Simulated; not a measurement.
Here is a calculation.

Contents of input.yaml:

```yaml
crystal:
  lattice:
    - [4.1766380098, 0.0, 0.0]
    - [-2.0883190049, 3.6170746189, 0.0]
    - [0.0, 0.0, 4.93565492]
  atoms:
    - { symbol: In, position: [0.6666666667, 0.3333333333, 0.75] }
    - { symbol: In, position: [0.3333333333, 0.6666666667, 0.25] }
    - { symbol: Cu, position: [0.0, 0.0, 0.0] }
    - { symbol: Cu, position: [0.0, 0.0, 0.5] }
hamiltonian:
  xc: pbesol
  pseudopotentials: { kind: paw }
kpoints:
  mp_grid: { grid: [7, 7, 6] }
scf:
  occupations: { method: fermi_dirac, width: 0.05 }
output:
  forces: true
  stress: true
  eigenvalues: true
relax:
  f_tol: 0.01
  max_steps: 40
  cell: { stress_tol: 0.05, p_target: 20.0 }
```

Potentials or basis: built-in PAW.

Command:

```bash
$ dft run input.yaml --threads 2 --pin off --max-ram 5632MiB --backend cpu --events-out ev --progress --plain --runs-dir out
```

Task: What does it give for the band gap on the k mesh?

Result: None (metal or under the smearing width).

Task: What does it give for the space group after relaxing (to 0.05 Å)?

Result: P6_3/mmc (No. 194).

Task: Estimate the relaxed cell.

Result: a = 3.909 Å, b = 3.909 Å, c = 4.715 Å, α = 90.00°, β = 90.00°, γ = 120.00°.

Final structure:
```cif
data_structure
_symmetry_space_group_name_H-M 'P 1'
_symmetry_Int_Tables_number 1
_cell_length_a 3.9086
_cell_length_b 3.9086
_cell_length_c 4.7145
_cell_angle_alpha 90.000
_cell_angle_beta 90.000
_cell_angle_gamma 120.000
_cell_volume 62.38
loop_
_atom_site_label
_atom_site_type_symbol
_atom_site_fract_x
_atom_site_fract_y
_atom_site_fract_z
_atom_site_occupancy
In1 In 0.66667 0.33333 0.75000 1
In2 In 0.33333 0.66667 0.25000 1
Cu1 Cu 0.00000 0.00000 0.00000 1
Cu2 Cu 0.00000 0.00000 0.50000 1
```

Run time: the PBEsol cell relaxation behind this (4 atoms in its input) took 4.7 s of wall time on 2 threads of AMD EPYC 9R45 (Zen 5), with a peak memory of 0.49 GiB. The host was shared, so the time is rough. The program was a development build.
